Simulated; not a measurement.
# TaNbW: how the settings move a single-point run

How sensitive is a single-point run of TaNbW to its settings? A reference run comes first, then two runs with altered input.

Method: reference: DFT, LDA, PAW with the program's default frozen-core files, scalar-relativistic.

4 further runs of the same task are left out: 4 that didn't finish.

### 1 The system as given

The structure is orthorhombic, space group Fmm2 (No. 42). The conventional cell has a = 3.232 Å, b = 4.674 Å, c = 13.761 Å, α = 90.00°, β = 90.00°, γ = 90.00°. Ta (site symmetry mm2) is surrounded by 2 W at 2.75 Å and 4 Ta at 2.84 Å and 2 Nb at 2.89 Å. Nb (site symmetry mm2) has 2 W at 2.78 Å and 4 Nb at 2.84 Å and 2 Ta at 2.89 Å as nearest neighbours. W (site symmetry mm2) has 2 Ta at 2.75 Å and 2 Nb at 2.78 Å and 4 W at 2.84 Å as nearest neighbours.

Coordinates:

```
Ta Nb W
1.0
     0.00000    2.33712    6.88074
     1.61582    0.00000    6.88074
     1.61582    2.33712    0.00000
Ta Nb W
1 1 1
Direct
  0.67106 0.67106 0.32894
  0.99656 0.99656 0.00344
  0.33239 0.33239 0.66761
```

### 2 Baseline

input.yaml reads:

```yaml
crystal:
  lattice:
    - [0.0, 2.33712389, 6.88074418]
    - [1.61582186, 0.0, 6.88074418]
    - [1.61582186, 2.33712389, 0.0]
  atoms:
    - { symbol: Ta, position: [0.67105515, 0.67105515, 0.32894485] }
    - { symbol: Nb, position: [0.99656206, 0.99656206, 0.00343794] }
    - { symbol: W, position: [0.33238579, 0.33238579, 0.66761421] }
kpoints:
  mp_grid: { grid: [11, 11, 11] }
scf:
  occupations: { method: fermi_dirac, width: 0.05 }
hamiltonian:
  xc: lda
  pseudopotentials: { kind: paw }
output:
  forces: true
  stress: true
  eigenvalues: true
  efg: { contact_densities: true }
  populations: true
  write_density: true
  write_potential: true
  elf: true
  volumetric_format: npy
```

Started as:

```console
> dft run input.yaml --threads 1 --pin off --max-ram 3072MiB --backend cpu --events-out ev --progress --plain --runs-dir out
```

Excerpt of the output:

```text
[...]
Basis set: ecut = 420 eV, 1005 PW (Γ), FFT grids on a1−a2, a2, a3
[...]
k-points: 216 of 1331 (time reversal used)
[...]
SCF iter   1: F=—  HF=-24255.114757 eV  |F-HF|=—  |Δ(HF+E_count)|=         —  Δρ=8.93e-3  dr2=1.37e-1  ethr=1.77e-3  ⟨swp⟩=4.9  Hψ=21981  notcnv=0
preconditioner: auto → Kerker (q_TF=auto, 2.612 Å⁻¹)  [metal: Δε(μ)=0.005 eV  Ē_g=4.321 eV  σ=0.050 eV  W_gap=0.03  n_scr=12 (ndim 8)  ℏωp=20.6 eV  f_vac=0.000  D(μ)=2.78/eV (n_scr^D=28)]
SCF iter   2: F=—  HF=-24255.103236 eV  |F-HF|=—  |Δ(HF+E_count)|=   1.15e-2  Δρ=3.66e-3  dr2=5.96e-3  ethr=3.44e-4  ⟨swp⟩=1.7  Hψ=7198  notcnv=0  defer=1
[...]
SCF iter   6: F=—  HF=-24255.102004 eV  |F-HF|=—  |Δ(HF+E_count)|=   5.52e-7  Δρ=1.53e-5  dr2=2.77e-7  ethr=1.02e-8  ⟨swp⟩=2.1  Hψ=6689  notcnv=0  defer=3
SCF iter   7: F=-24255.102004 eV  HF=-24255.102004 eV  |F-HF|=1.25e-8  |Δ(HF+E_count)|=   2.78e-8  Δρ=3.60e-6  dr2=1.44e-8  ethr=2.50e-10  ⟨swp⟩=8.6  Hψ=31791  notcnv=0
[...]
SCF converged after 7 iterations
Free energy (F): -24255.102004 eV
[...]
E sigma→0 (E₀):  -24255.090528 eV
[...]
Fermi energy:    18.964868 eV
[...]
  P = ⅓ Tr σ = -10.9021 GPa (-109.021 kbar)
[...]
```

Run time: 22 s. Hardware: 1 thread of Intel Xeon Platinum 8488C (Sapphire Rapids), shared host; peak memory 0.65 GiB.

### 3 Changed: xc_grid 4

input.yaml, as its differences from that of step 2:

```diff
@@ -22,5 +22,3 @@
   populations: true
-  write_density: true
-  write_potential: true
-  elf: true
-  volumetric_format: npy
+basis:
+  xc_grid: 4
```

Started as:

```console
> dft run input.yaml --threads 1 --pin off --max-ram 3072MiB --backend cpu --events-out ev --progress --plain --runs-dir out
```

What it wrote, shortened:

```text
[...]
Nb, Ta, W: output.efg is read without spin–orbit coupling, which moves field gradients at and beside such atoms by some per cent and up to a factor of two; PAW files take it under magnetization.noncollinear and magnetization.spin_orbit
[...]
Pseudopotentials: kind: paw
Pseudopotential: Ta, paw, valence charge 13, recommended cutoff 420 eV (normal)
Pseudopotential: Nb, paw, valence charge 13, recommended cutoff 420 eV (normal)
Pseudopotential: W, paw, valence charge 14, recommended cutoff 420 eV (normal)
Functional definition: SPW92
[...]
Crystal: 3 atoms, lattice volume = 51.969 Å³
Basis set: ecut = 420 eV, 1005 PW (Γ), FFT grids on a1−a2, a2, a3, exchange–correlation on 80×192×80 points (64 copies of the dense FFT grid, shifted against one another)
Bands: 24, of which v1, the nominal top of the filled ones, is band 20 counted from 1 (19 counted from 0)
Symmetry: 4 space group operations
Space group: Fmm2 (ITA 42), of the structure as read, at distance tolerance 3.7e-5 Å
k-points: 216 of 1331 (time reversal used)
[...]
SCF iter   1: F=—  HF=-24255.114758 eV  |F-HF|=—  |Δ(HF+E_count)|=         —  Δρ=8.93e-3  dr2=1.37e-1  ethr=1.77e-3  ⟨swp⟩=4.9  Hψ=21981  notcnv=0
[...]
SCF iter   7: F=-24255.102006 eV  HF=-24255.102006 eV  |F-HF|=1.27e-8  |Δ(HF+E_count)|=   2.76e-8  Δρ=3.61e-6  dr2=1.46e-8  ethr=2.50e-10  ⟨swp⟩=4.7  Hψ=17901  notcnv=0
[...]
SCF converged after 7 iterations
Free energy (F): -24255.102006 eV
[...]
E sigma→0 (E₀):  -24255.090530 eV
Entropy (-TS):   -0.022952 eV (-7.651 meV/atom)
Fermi energy:    18.964868 eV
[...]
--- Forces (eV/Å), atoms counted from 1 ---
  atom   1  Ta    -0.00000000     0.00000000    -0.02045992
  atom   2  Nb     0.00000000    -0.00000000    -0.07608083
  atom   3  W     -0.00000000    -0.00000000     0.09646568
[...]
--- Stress (GPa, compression-positive) ---
      -10.220749       0.000000       0.000000
        0.000000     -11.430739       0.000000
        0.000000       0.000000     -11.054802
  P = ⅓ Tr σ = -10.9021 GPa (-109.021 kbar)
--- PAW observables at the nuclei: V_zz in 10²¹ V/m², potentials from the cell's mean, atoms counted from 1 ---
  atom   1  Ta V_zz =    -3.310281   η = 0.8679   by run symmetry: allowed
            electrostatic potential = -14501.216414 V   contact ρ = 8123772.735512 e/Å³
  atom   2  Nb V_zz =    +2.424377   η = 0.8114   by run symmetry: allowed
            electrostatic potential = -6149.580303 V   contact ρ = 538587.512517 e/Å³
  atom   3  W  V_zz =    -5.504142   η = 0.7659   by run symmetry: allowed
            electrostatic potential = -14817.254815 V   contact ρ = 8788767.072844 e/Å³
--- Band table (eV; the first three rows and the last of 216) ---
  k-point 0: bands = ["-54.3740", "-48.0287", "-35.0748", "-18.6647", "-18.3455", "-18.1870", "-14.6484", "-14.1891", "-13.9962", "-11.2193", "-10.7268", "-10.5201", "11.2243", "13.9650", "15.0219", "17.0979", "17.9684", "18.6222", "18.9265", "18.9507", "19.3064", "19.4184", "21.4235", "21.7530"]
[...]
--- Löwdin populations: 3 sites ---
  site symbol       q [e]
     0     Ta     12.8824
     1     Nb     13.0822
     2      W     13.8101
  spilling = 0.005633 (of n_electrons = 40.000000)
```

It took 20 s on 1 thread of Intel Xeon Platinum 8488C (Sapphire Rapids), shared host; peak memory 0.67 GiB.

Changing the numerical grids leaves the energy as it was (0.0 meV/atom).

### 4 Changing settings: eigensolver.kind davidson, basis.precision f64, accuracy low

input.yaml, as its differences from that of step 2:

```diff
@@ -13,2 +13,3 @@
   occupations: { method: fermi_dirac, width: 0.05 }
+  eigensolver: { kind: davidson }
 hamiltonian:
@@ -22,5 +23,4 @@
   populations: true
-  write_density: true
-  write_potential: true
-  elf: true
-  volumetric_format: npy
+basis:
+  precision: f64
+accuracy: low
```

Started as:

```console
> dft run input.yaml --threads 1 --pin off --max-ram 3072MiB --backend cpu --events-out ev --progress --plain --runs-dir out
```

What it wrote, shortened:

```text
[...]
Nb, Ta, W: output.efg is read without spin–orbit coupling, which moves field gradients at and beside such atoms by some per cent and up to a factor of two; PAW files take it under magnetization.noncollinear and magnetization.spin_orbit
[...]
Pseudopotentials: kind: paw
Pseudopotential: Ta, paw, valence charge 13, recommended cutoff 420 eV (normal)
Pseudopotential: Nb, paw, valence charge 13, recommended cutoff 420 eV (normal)
Pseudopotential: W, paw, valence charge 14, recommended cutoff 420 eV (normal)
Functional definition: SPW92
[...]
Crystal: 3 atoms, lattice volume = 51.969 Å³
Basis set: ecut = 420 eV, 1005 PW (Γ), FFT grids on a1−a2, a2, a3
Bands: 24, of which v1, the nominal top of the filled ones, is band 20 counted from 1 (19 counted from 0)
Symmetry: 4 space group operations
Space group: Fmm2 (ITA 42), of the structure as read, at distance tolerance 3.7e-5 Å
[...]
      -10.220603       0.000000       0.000000
        0.000000     -11.430303       0.000000
        0.000000       0.000000     -11.055400
  P = ⅓ Tr σ = -10.9021 GPa (-109.021 kbar)
--- PAW observables at the nuclei: V_zz in 10²¹ V/m², potentials from the cell's mean, atoms counted from 1 ---
  atom   1  Ta V_zz =    -3.310559   η = 0.8675   by run symmetry: allowed
            electrostatic potential = -14501.216647 V   contact ρ = 8123772.731472 e/Å³
  atom   2  Nb V_zz =    +2.424746   η = 0.8115   by run symmetry: allowed
            electrostatic potential = -6149.578689 V   contact ρ = 538587.511508 e/Å³
  atom   3  W  V_zz =    -5.505093   η = 0.7658   by run symmetry: allowed
            electrostatic potential = -14817.255890 V   contact ρ = 8788767.086333 e/Å³
--- Band table (eV; the first three rows and the last of 216) ---
[... band rows left out ...]
[...]
--- Löwdin populations: 3 sites ---
  site symbol       q [e]
     0     Ta     12.8824
     1     Nb     13.0821
     2      W     13.8101
  spilling = 0.005633 (of n_electrons = 40.000000)
```

It took 25 s on 1 thread of Intel Xeon Platinum 8488C (Sapphire Rapids), shared host; peak memory 0.55 GiB.


### 5 All runs together

| run | ending | energy change | pressure (GPa) | gap (eV) | force (eV/Å) | cycles | time |
| --- | --- | --- | --- | --- | --- | --- | --- |
| reference | converged | 0 | -10.9 | 0.00 | 0.10 | 7 | 22 s |
| 1: xc_grid 4 | converged | 0.0 meV/atom | -10.9 | 0.00 | 0.10 | 7 | 20 s |
| 2: eigensolver.kind davidson, basis.precision f64, accuracy low | converged | 0.0 meV/atom | -10.9 | 0.00 | 0.10 | 7 | 25 s |

Times don't compare one to one where runs were asked for different outputs or read a saved state (see the inputs); cycles may leave out searches for a lower state.

Residual by cycle in the longest SCF loop of each run; runs are numbered as in the table. The quantity is the density residual dr2, in eV.

| cycle | reference | run 1 | run 2 |
| --- | --- | --- | --- |
| 1 | 0.137 | 0.137 | 0.138 |
| 2 | 0.00596 | 0.00596 | 0.00631 |
| 3 | 0.00169 | 0.00169 | 0.00159 |
| 4 | 3.8e-5 | 3.8e-5 | 1.8e-5 |
| 5 | 4.1e-6 | 4.1e-6 | 3.2e-6 |
| 6 | 2.8e-7 | 2.8e-7 | 3.1e-7 |
| 7 | 1.4e-8 | 1.5e-8 | 2.6e-8 |

**Reading.** Of the converged runs whose energies compare with the reference's, none moves it noticeably.
